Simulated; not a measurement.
# CO on a Ir(111) slab cut from the Fm-3m phase: a line through an energy map

Aim: follow the energy of CO on a Ir(111) slab cut from the Fm-3m phase (12 atoms of substrate and one adsorbate in a 2 × 2 cell) along one coordinate, height of C13 above the plane of Ir9, with the other held at tilt of the C13-O14 axis from the surface normal = 45°.

Method: DFT PBE, scalar-relativistic, plane waves, PAW.

16 further runs of the same task are left out: 16 set aside as unsound or not needed. Runs told in other sessions of the task aren't counted.

## Step 1: Starting point

Symmetry: Cm, No. 8, monoclinic system. The conventional cell has a = 9.480 Å, b = 5.474 Å, c = 22.343 Å, α = 90.00°, β = 90.00°, γ = 90.00°. Ir (site symmetry 1) is surrounded by 9 Ir at 2.69 to 2.74 Å. Ir (site symmetry m) is surrounded by 9 Ir at 2.69 to 2.74 Å. Around Ir (site symmetry 1) lie 12 Ir at 2.69 to 2.74 Å. Ir (site symmetry m) has 12 Ir at 2.69 to 2.74 Å in its first shell of neighbours. Only part of the 11 independent sites is listed.

Coordinates:

```xyz
14
Lattice="5.4735 0.0000 0.0000 -2.7368 4.7402 0.0000 0.0000 0.0000 22.3426" Properties=species:S:1:pos:R:3 pbc="T T T"
Ir    1.3684    0.7900    4.0000
Ir    0.0000    3.1601    4.0000
Ir    4.1051    0.7900    4.0000
Ir    2.7368    3.1601    4.0000
Ir    0.0000    1.5801    6.1713
Ir   -1.3684    3.9502    6.1713
Ir    2.7368    1.5801    6.1713
Ir    1.3684    3.9502    6.1713
Ir    0.0000    0.0000    8.3426
Ir   -1.3684    2.3701    8.3426
Ir    2.7368    0.0000    8.3426
Ir    1.3684    2.3701    8.3426
C     0.0000    0.0000   10.2226
O     0.7104   -0.4101   11.0428
```

This is the geometry of the first run shown, built on a cell relaxed beforehand with the same method.

## Step 2: Plan of the line

Atoms count from 1 in the order of the input.

CO stands on one site of a rigid substrate while its tilt and height are varied at a fixed bond length.

The axes are (1) tilt of the C13-O14 axis from the surface normal: 7 values from 0 to 90 °; (2) height of C13 above the plane of Ir9: 6 values from 1.88 to 3.43 Å.

Nothing else is relaxed. Points are written as (first, second).

## Step 3: Grid point (45°, 1.88 Å)

The cell repeats along c, and a dipole correction in the vacuum removes the field between the copies.

The input, input.yaml:

```yaml
crystal:
  lattice:
    - [5.4735201746, 0.0, 0.0]
    - [-2.7367600873, 4.7402075193, 0.0]
    - [0.0, 0.0, 22.3425801345]
  atoms:
    - { symbol: Ir, position: [0.3333333333, 0.1666666667, 0.1790303526] }
    - { symbol: Ir, position: [0.3333333333, 0.6666666667, 0.1790303526] }
    - { symbol: Ir, position: [0.8333333333, 0.1666666667, 0.1790303526] }
    - { symbol: Ir, position: [0.8333333333, 0.6666666667, 0.1790303526] }
    - { symbol: Ir, position: [0.1666666667, 0.3333333333, 0.2762134047] }
    - { symbol: Ir, position: [0.1666666667, 0.8333333333, 0.2762134047] }
    - { symbol: Ir, position: [0.6666666667, 0.3333333333, 0.2762134047] }
    - { symbol: Ir, position: [0.6666666667, 0.8333333333, 0.2762134047] }
    - { symbol: Ir, position: [0.0, 0.0, 0.3733937658] }
    - { symbol: Ir, position: [0.0, 0.5, 0.3733937658] }
    - { symbol: Ir, position: [0.5, 0.0, 0.3733937658] }
    - { symbol: Ir, position: [0.5, 0.5, 0.3733937658] }
    - { symbol: C, position: [0.0, 0.0, 0.4575380316] }
    - { symbol: O, position: [0.0865198267, -0.0865198267, 0.4942501687] }
basis:
  ecutwfc: 420
kpoints:
  mp_grid: { grid: [6, 6, 1] }
hamiltonian:
  xc: pbe
  pseudopotentials: { kind: paw, paw: { folder: soft_1 } }
scf:
  occupations: { method: gaussian, width: 0.1 }
output:
  forces: true
  eigenvalues: true
efield:
  axis: 3
  dipole_correction: true
  ramp_width: 0.04
```

Started as:

```sh
$ dft run input.yaml --threads 4 --pin off --max-ram 12288MiB --backend cpu --events-out ev --progress --plain --runs-dir out
```

Log, shortened:

```text
Warning: RAYON_NUM_THREADS=4 ignored (pool sized by the plan → 4); use --threads N
[...]
Pseudopotentials: kind: paw
Pseudopotential: Ir, paw, valence charge 17, recommended cutoff 420 eV (normal), <dir>
Pseudopotential: C, paw, valence charge 4, recommended cutoff 420 eV (normal), <dir>
Pseudopotential: O, paw, valence charge 6, recommended cutoff 420 eV (normal), <dir>
Functional definition: PBE
[...]
Crystal: 14 atoms, lattice volume = 579.692 Å³
Basis set: ecut = 420 eV, 11277 PW (Γ), exchange–correlation on 80×80×300 points (8 copies of the dense FFT grid, shifted against one another)
Bands: 129, of which v1, the nominal top of the filled ones, is band 107 counted from 1 (106 counted from 0)
Symmetry: 2 space group operations
[...]
Fermi energy:    4.141795 eV
Dipole field:    D = 0.004316 V/Å  (p = 0.013827 e·Å, saw-weighted, corrected)
Work function:   Φ+ = 5.2896 eV   Φ− = 5.3860 eV
Levels:          The Fermi level and band energies are counted from a zero that moves with the ramp; work functions are not
[...]
--- Forces (eV/Å), atoms counted from 1 ---
  atom   1  Ir    -0.11305182    -0.12029792     0.08588440
  atom   2  Ir    -0.02568439     0.01482889    -0.39410605
  atom   3  Ir     0.14002621    -0.08084417     0.03749302
  atom   4  Ir     0.04765515     0.15805471     0.08588440
  atom   5  Ir     0.01654853     0.26745076    -0.48428088
  atom   6  Ir    -0.01501133     0.00866679     0.21837914
  atom   7  Ir    -0.03407183     0.01967138     0.01814811
  atom   8  Ir    -0.22334488    -0.14805683    -0.48428088
[...]
--- Band table (eV; the first three rows and the last of 13) ---
[...]
```

Wall time 46 s (4 threads of Arm Neoverse N1, shared host); peak memory 1.9 GiB.

Read from this run: work function 5.29 eV (top face), 5.39 eV (bottom face); dipole along +c 0.014 e·Å per cell.

## Step 4: Point (45°, 2.10 Å)

input.yaml, as its differences from that of step 3:

```diff
@@ -18,4 +18,4 @@
     - { symbol: Ir, position: [0.5, 0.5, 0.3733937658] }
-    - { symbol: C, position: [0.0, 0.0, 0.4575380316] }
-    - { symbol: O, position: [0.0865198267, -0.0865198267, 0.4942501687] }
+    - { symbol: C, position: [0.0, 0.0, 0.4673847009] }
+    - { symbol: O, position: [0.0865198267, -0.0865198267, 0.5040968381] }
 basis:
@@ -32,2 +32,6 @@
   eigenvalues: true
+  write_density: true
+  write_potential: true
+  elf: true
+  volumetric_format: npy
 efield:
```

Started as:

```sh
$ dft run input.yaml --threads 4 --pin off --max-ram 12288MiB --backend cpu --events-out ev --progress --plain --runs-dir out
```

Log:

```text
Warning: RAYON_NUM_THREADS=4 ignored (pool sized by the plan → 4); use --threads N
Engine: dft, aarch64-unknown-linux-gnu
Pseudopotentials: kind: paw
Pseudopotential: Ir, paw, valence charge 17, recommended cutoff 420 eV (normal), <dir>
Pseudopotential: C, paw, valence charge 4, recommended cutoff 420 eV (normal), <dir>
Pseudopotential: O, paw, valence charge 6, recommended cutoff 420 eV (normal), <dir>
Functional definition: PBE
  parameter kappa = 0.804
  parameter beta = 0.06672455060314922
  exchange = pbe_x(kappa = kappa, mu = beta*pi^2/3)
  correlation = pbe_c(beta = beta)
Crystal: 14 atoms, lattice volume = 579.692 Å³
Basis set: ecut = 420 eV, 11277 PW (Γ), exchange–correlation on 80×80×300 points (8 copies of the dense FFT grid, shifted against one another)
Bands: 129, of which v1, the nominal top of the filled ones, is band 107 counted from 1 (106 counted from 0)
Symmetry: 2 space group operations
Space group: Cm (ITA 8), of the structure as read, at distance tolerance 8.3e-5 Å
k-points: 13 of 36 (time reversal used)
Non-local potential: Ir, projectors of the file, l = 0: 3, l = 1: 2, l = 2: 2, l = 3: 1
Non-local potential: C, projectors of the file, l = 0: 2, l = 1: 2, l = 2: 1
Non-local potential: O, projectors of the file, l = 0: 2, l = 1: 2, l = 2: 1
PAW form: soft (Blöchl's): semilocal exchange-correlation on the pseudo side does not see the compensation charge
PAW one-centre angular grid: Ir, 590 points (default); XC on 64 Gauss nodes
PAW one-centre angular grid: C, 110 points (default); XC on 64 Gauss nodes
PAW one-centre angular grid: O, 110 points (default); XC on 64 Gauss nodes
Initial density: superposition of atomic densities (neutral atoms: chi_scale 0, normalization atom)
Initial wavefunctions: pseudopotential atomic-orbital guess
Functional: x = pbe(κ = 0.804, μ = 0.2195149727645171), c = pbe(β = 0.06672455060314922)
SCF iter   1: F=—  HF=-144054.229005 eV  |F-HF|=—  |Δ(HF+E_count)|=         —  Δρ=3.67e-2  dr2=8.73e0  ethr=3.10e-3  p=-0.000 e·Å  D=-1.40e-7 V/Å  ΔV_dip=0.00 eV  dr2_dipole=3.42e-3  V_vac-E_F(+/−)=6.49/6.49 eV  ⟨swp⟩=8.7  Hψ=7855  notcnv=0  defer=12
efield: sawtooth ramp at fractional position 0.8216 (placed from the atoms, in the widest stretch of the axis that holds none; the zero of the levels goes with the place), width 0.0400; the density the first Hamiltonian is built on has a dipole p = -0.000 e·Å; the dipole correction subtracts the counter field D = -1.40e-7 V/Å, which shifts the + side's vacuum level by +0.00 eV against the − side's; the planar-averaged density in the ramp window peaks in size at 1.1e-6 e/Å³
preconditioner: auto → LDOS  [metal: Δε(μ)=0.013 eV  Ē_g=6.728 eV  σ=0.100 eV  W_gap=0.07  n_scr=100 (ndim 8)  ℏωp=16.8 eV  f_vac=0.595  D(μ)=11.44/eV (n_scr^D=66)  β→1.0]
SCF iter   2: F=—  HF=-144054.631488 eV  |F-HF|=—  |Δ(HF+E_count)|=   4.02e-1  Δρ=3.58e-2  dr2=1.15e1  ethr=3.10e-3  p=0.110 e·Å  D=3.42e-2 V/Å  ΔV_dip=-0.77 eV  dr2_dipole=1.19e-2  V_vac-E_F(+/−)=4.31/5.07 eV  ⟨swp⟩=3.0  Hψ=4144  notcnv=0  defer=154
SCF iter   3: F=—  HF=-144051.943736 eV  |F-HF|=—  |Δ(HF+E_count)|=    2.69e0  Δρ=4.92e-3  dr2=2.45e-1  ethr=3.10e-3  p=0.067 e·Å  D=2.10e-2 V/Å  ΔV_dip=-0.47 eV  dr2_dipole=1.32e-5  V_vac-E_F(+/−)=5.22/5.68 eV  ⟨swp⟩=3.3  Hψ=3155  notcnv=0  defer=149
SCF iter   4: F=—  HF=-144051.900743 eV  |F-HF|=—  |Δ(HF+E_count)|=   4.30e-2  Δρ=1.50e-3  dr2=1.48e-2  ethr=1.14e-4  p=0.051 e·Å  D=1.58e-2 V/Å  ΔV_dip=-0.35 eV  dr2_dipole=8.31e-4  V_vac-E_F(+/−)=5.12/5.47 eV  ⟨swp⟩=2.7  Hψ=2968  notcnv=0  defer=150
SCF iter   5: F=—  HF=-144051.901539 eV  |F-HF|=—  |Δ(HF+E_count)|=   7.97e-4  Δρ=4.14e-4  dr2=1.56e-3  ethr=6.92e-6  p=0.051 e·Å  D=1.61e-2 V/Å  ΔV_dip=-0.36 eV  dr2_dipole=1.39e-5  V_vac-E_F(+/−)=5.05/5.41 eV  ⟨swp⟩=2.4  Hψ=2628  notcnv=0  defer=150
SCF iter   6: F=—  HF=-144051.902234 eV  |F-HF|=—  |Δ(HF+E_count)|=   6.94e-4  Δρ=1.60e-4  dr2=4.40e-4  ethr=7.29e-7  p=0.051 e·Å  D=1.58e-2 V/Å  ΔV_dip=-0.35 eV  dr2_dipole=4.04e-6  V_vac-E_F(+/−)=5.03/5.38 eV  ⟨swp⟩=3.2  Hψ=3172  notcnv=0  defer=150
SCF iter   7: F=—  HF=-144051.902252 eV  |F-HF|=—  |Δ(HF+E_count)|=   1.85e-5  Δρ=7.95e-5  dr2=1.28e-4  ethr=2.06e-7  p=0.049 e·Å  D=1.54e-2 V/Å  ΔV_dip=-0.34 eV  dr2_dipole=1.19e-7  V_vac-E_F(+/−)=5.03/5.37 eV  ⟨swp⟩=2.5  Hψ=2618  notcnv=0  defer=150
SCF iter   8: F=—  HF=-144051.902245 eV  |F-HF|=—  |Δ(HF+E_count)|=   7.15e-6  Δρ=2.24e-5  dr2=4.99e-6  ethr=5.99e-8  p=0.049 e·Å  D=1.53e-2 V/Å  ΔV_dip=-0.34 eV  dr2_dipole=7.11e-8  V_vac-E_F(+/−)=5.02/5.37 eV  ⟨swp⟩=2.1  Hψ=2312  notcnv=0  defer=150
SCF iter   9: F=—  HF=-144051.902738 eV  |F-HF|=—  |Δ(HF+E_count)|=   4.93e-4  Δρ=8.14e-6  dr2=6.33e-7  ethr=2.33e-9  p=0.049 e·Å  D=1.53e-2 V/Å  ΔV_dip=-0.34 eV  dr2_dipole=1.96e-8  V_vac-E_F(+/−)=5.02/5.37 eV  ⟨swp⟩=3.0  Hψ=2975  notcnv=0  defer=150
SCF iter  10: F=-144051.902739 eV  HF=-144051.902739 eV  |F-HF|=1.69e-7  |Δ(HF+E_count)|=   9.72e-7  Δρ=2.61e-6  dr2=8.20e-8  ethr=4.67e-11  p=0.049 e·Å  D=1.53e-2 V/Å  ΔV_dip=-0.34 eV  dr2_dipole=1.19e-8  V_vac-E_F(+/−)=5.02/5.37 eV  ⟨swp⟩=22.0  Hψ=15389  notcnv=0
SCF 1 converged in 10 iterations: F = -144051.902739 eV  dr2 = 8.20e-8
WARN: The output density's exchange-correlation potential varies sharply where the density is thin. Do not read a vacuum level from v_tot or v_xc, or from such a field of the output density. On a cell that repeats whose density bears no net charge and no dipole along the vacuum's axis use v_es (v_loc + v_h of the components); under efield.dipole_correction with no amplitude use v_es + v_field, which holds any external_charges[].barrier, or the levels of the report's work_function block, which leave it out; under a non-zero efield.amplitude the vacuum is tilted and has no level; on a cell that repeats and bears such a dipole with no correction it is tilted too, and efield.dipole_correction with no amplitude gives each side of its ramp a level where efield: is served; in a cell that repeats whose density bears a net charge (total_charge, or a fill off its count) it is curved and has none; of a slab under crystal.periodic whose density bears no net charge use v_es, which has a level on each side, short of where the two are joined; of another it falls or rises all the way out and has none; of a slab beside external_charges read slab_vacuum_level instead, which it has where they leave it neutral. The grid or the basis barely resolves most such structure, and the values can differ between equally converged runs; as a rule a tighter scf.convergence.dr2_threshold does not remove it. Where the density itself ripples (under the LDA too) a higher basis.ecutwfc lessens it. The files hold the spikes' plane waves up to the density's cutoff. Files: v_tot_of_output_density and the like, and their columns of v_z.tsv (output.write_potential); v_xc_of_output_density and the like, and their columns of v_comp_z.tsv (output.write_potential_components). Measured: with its Gaussian average of σ = 0.25 Å subtracted twice, the exchange-correlation potential is over 0.1 eV at 224 of the grid points where the equally averaged density (valence and model cores) is under 1e-3 e/Å³, and 0.319 eV at the most among them, at an averaged density of 8.3e-4 e/Å³. The input density's (outcome.potential() and, of a run that writes arrays, v_tot and v_xc) is over 0.1 eV, so measured, at 1041 points of its own thin density, 0.316 eV at the most. See output.write_potential in the manual, Limitations
SCF converged after 10 iterations
Free energy (F): -144051.902739 eV
Harris-Foulkes:  -144051.902739 eV  (|F-HF|=1.69e-7)
Internal energy: -144051.833213 eV  (E = F + TS)
E sigma→0 (E₀):  -144051.867976 eV
Entropy (-TS):   -0.069526 eV (-4.966 meV/atom)
Fermi energy:    4.249306 eV
Dipole field:    D = 0.015342 V/Å  (p = 0.049149 e·Å, saw-weighted, corrected)
Work function:   Φ+ = 5.0233 eV   Φ− = 5.3660 eV
Levels:          The Fermi level and band energies are counted from a zero that moves with the ramp; work functions are not
--- Per-component energies (eV) ---
  E_band       = -5370.250896
  E_kinetic    = 6707.702790
  E_local      = -296386.837651  (includes V_loc(G=0)·N_el)
  E_nonlocal   = 2358.370266
  E_hartree    = 144285.668395
  E_xc         = -2865.667506
  E_vxc        = -3207.624776  (∫ρ·V_xc dr)
  E_paw        = -111443.976560  (= ΣΔE_a)
  E_vpaw       = -3417.219588  (= ΣTr[D̂ρ^β])
  E_aug_tail   = 0.005034  (compensation charges beyond the density's cutoff)
  E_efield     = 0.000377  (sawtooth field / dipole correction)
  E_vefield    = 4.063712  (∫n·V_field dr)
  E_ewald      = 113292.901642
  E_smearing   = -0.069526  (= −TS)
  E_closure    = -0.000000  (closes the sum)
  Σ components = -144051.902739   (vs F -144051.902739, Δ=0.00e0)
--- Forces (eV/Å), atoms counted from 1 ---
  atom   1  Ir    -0.10234076    -0.11923518     0.07976916
  atom   2  Ir    -0.05832747     0.03367538    -0.29097526
  atom   3  Ir     0.13189390    -0.07614898     0.02057822
  atom   4  Ir     0.05209031     0.14824729     0.07976916
  atom   5  Ir     0.01132545     0.20764230    -0.29710914
  atom   6  Ir    -0.03061805     0.01767734     0.26836232
  atom   7  Ir    -0.02639609     0.01523979     0.02445100
  atom   8  Ir    -0.17416078    -0.11362928    -0.29710914
  atom   9  Ir    -0.36946838     0.21331267     2.53344687
  atom  10  Ir    -0.08287606    -0.01565756    -0.29640477
  atom  11  Ir    -0.02787819     0.07960155    -0.29640477
  atom  12  Ir     0.05011737    -0.02893527    -0.22496392
  atom  13  C      1.79550298    -1.03663413    -1.83418995
  atom  14  O     -1.16885649     0.67483961     0.53065022
  max |Σ_I F_I| component: 1.30e-4 eV/Å
--- Band table (eV; the first three rows and the last of 13) ---
  k-point 0: bands = ["-88.8346", "-88.7587", "-88.7385", "-88.7038", "-88.4732", "-88.1564", "-88.1256", "-88.1247", "-88.0604", "-88.0441", "-88.0344", "-88.0284", "-45.9123", "-45.8898", "-45.8657", "-45.8002", "-45.6946", "-45.6582", "-45.6251", "-45.4636", "-45.4552", "-45.4244", "-45.3684", "-45.3281", "-45.3050", "-45.2963", "-45.2939", "-45.2295", "-45.1807", "-45.1783", "-45.1408", "-44.9024", "-44.8751", "-44.8747", "-44.8609", "-44.8573", "-44.8276", "-44.8085", "-44.8066", "-44.7607", "-44.7514", "-44.7435", "-44.7408", "-44.7362", "-44.6779", "-44.6762", "-44.6719", "-44.6680", "-19.6856", "-6.0005", "-5.3163", "-3.8296", "-3.4339", "-3.2929", "-3.1923", "-3.1812", "-3.0272", "-2.8377", "-2.8340", "-2.6227", "-2.5849", "-2.3616", "-2.2763", "-2.2370", "-1.9907", "-1.8673", "-1.8645", "-1.7719", "-0.4015", "-0.3568", "-0.3385", "0.3593", "0.3659", "0.3910", "0.4403", "0.4422", "0.6163", "0.8398", "0.8549", "0.8668", "0.9580", "0.9589", "0.9872", "1.4064", "1.4069", "1.5636", "1.5717", "1.7156", "2.7704", "2.8611", "3.0210", "3.0401", "3.0569", "3.0813", "3.1305", "3.1339", "3.5680", "3.8315", "3.8350", "4.2695", "4.5791", "4.5800", "4.6590", "4.6984", "4.7548", "4.8956", "4.9297", "4.9974", "5.0688", "5.1047", "5.1211", "5.1242", "5.1605", "5.6793", "5.6800", "5.7296", "5.7438", "5.7995", "5.8057", "5.8217", "6.6526", "7.0040", "7.4092", "7.4229", "7.6713", "7.6799", "8.0509", "8.2592", "8.9410"]
[... 3 lines left out ...]
```

Wall time 68 s (4 threads of Arm Neoverse N1, shared host); peak memory 2 GiB.

Read from this run: work function 5.02 eV (top face), 5.37 eV (bottom face); dipole along +c 0.049 e·Å per cell.

Plane-averaged electrostatic potential energy of an electron across the slab, counted from the Fermi level:

z (Å), V (eV) and a bar:
```
     0.00       5.36 ##############################
     0.30       5.36 ##############################
     0.60       5.36 ##############################
     0.89       5.35 ##############################
     1.49       5.28 ##############################
     1.79       5.17 ##############################
     2.09       4.92 ##############################
     2.38       4.37 #############################
     2.68       3.12 ############################
     2.98       0.25 #########################
     3.57     -17.49 #######
     3.87     -24.07 #
     4.17     -23.62 #
     4.47     -16.47 ########
     4.77      -6.69 ##################
     5.06      -2.23 #######################
     5.66     -15.64 #########
     5.96     -23.52 ##
     6.26     -25.08 
     6.55     -19.64 #####
     6.85      -9.84 ###############
     7.15      -2.84 ######################
     7.75     -12.21 #############
     8.04     -21.23 ####
     8.34     -24.85 
     8.64     -21.14 ####
     8.94     -11.87 #############
     9.23      -2.42 ######################
     9.83       2.61 ###########################
    10.13       1.68 ##########################
    10.43       0.89 ##########################
    10.72       0.85 ##########################
    11.02       1.23 ##########################
    11.32       1.74 ##########################
    11.92       4.33 #############################
    12.21       4.83 #############################
    12.51       4.96 ##############################
    12.81       5.00 ##############################
    13.11       5.02 ##############################
    13.41       5.02 ##############################
    14.00       5.02 ##############################
    14.30       5.02 ##############################
    14.60       5.02 ##############################
    14.90       5.02 ##############################
    15.19       5.02 ##############################
    15.49       5.02 ##############################
    16.09       5.02 ##############################
    16.38       5.02 ##############################
    16.68       5.02 ##############################
    16.98       5.02 ##############################
```

Axes a, b and c in the maps are those of this run's conventional cell (a, b, c = 9.480, 5.474, 22.343 Å).

Density in a lattice plane of the grid's cell (edges 9.48 and 22.34 Å, at 0.000 of the third edge), which holds Ir and C and O.

Values in e/Å³, 12 rows by 6 columns:
```
0.01 0.01 0.01 0.01 0.01 0.01
0.30 9.02 0.30 0.30 9.02 0.30
0.23 0.31 4.98 0.23 0.31 5.00
1.14 0.18 0.40 1.29 0.18 0.40
1.10 0.13 0.13 0.94 0.14 0.13
1.30 0.01 0.00 0.00 0.00 0.73
0.00 0.00 0.00 0.00 0.00 0.00
0.00 0.00 0.00 0.00 0.00 0.00
0.00 0.00 0.00 0.00 0.00 0.00
0.00 0.00 0.00 0.00 0.00 0.00
0.00 0.00 0.00 0.00 0.00 0.00
0.00 0.00 0.00 0.00 0.00 0.00
```
Columns run along the first of these edges and rows up along the second, over one cell in 6 and 12 even steps from the bottom left corner. Atoms in the plane (fractional): Ir at (0.67, 0.82), Ir at (0.17, 0.82), Ir at (0.83, 0.72), Ir at (0.33, 0.72), Ir at (0.00, 0.63), Ir at (0.50, 0.63), C at (0.00, 0.53), O at (0.91, 0.50).

ELF in the same plane.

Ten even steps from ' ' (0.00) to '@' (0.78):
```
                    
::..................
==++**======++**====
--**##------**##----
::----**++::----**++
==--::##++----::##++
**--------##--------
**--======##--======
%%@@  ::::..::::  --
@@##            %%++
==              --@@
                    
                    
                    
                    
                    
                    
                    
                    
                    
```
Columns run along the first of these edges and rows up along the second, over one cell in 10 and 20 even steps from the bottom left corner. Atoms in the plane (fractional): Ir at (0.67, 0.82), Ir at (0.17, 0.82), Ir at (0.83, 0.72), Ir at (0.33, 0.72), Ir at (0.00, 0.63), Ir at (0.50, 0.63), C at (0.00, 0.53), O at (0.91, 0.50).

Both are smooth fields of the valence electrons: close to the nuclei they are not physical.

Maxima of ELF outside the ion cores: 0.94 beside C, off the lines to its neighbours, 0.6 Å from C; 0.90 beside O, off the lines to its neighbours, 0.6 Å from O; 0.83 on the C–O line, 0.5 Å from C.

(Part 1 of 4 ends here.)
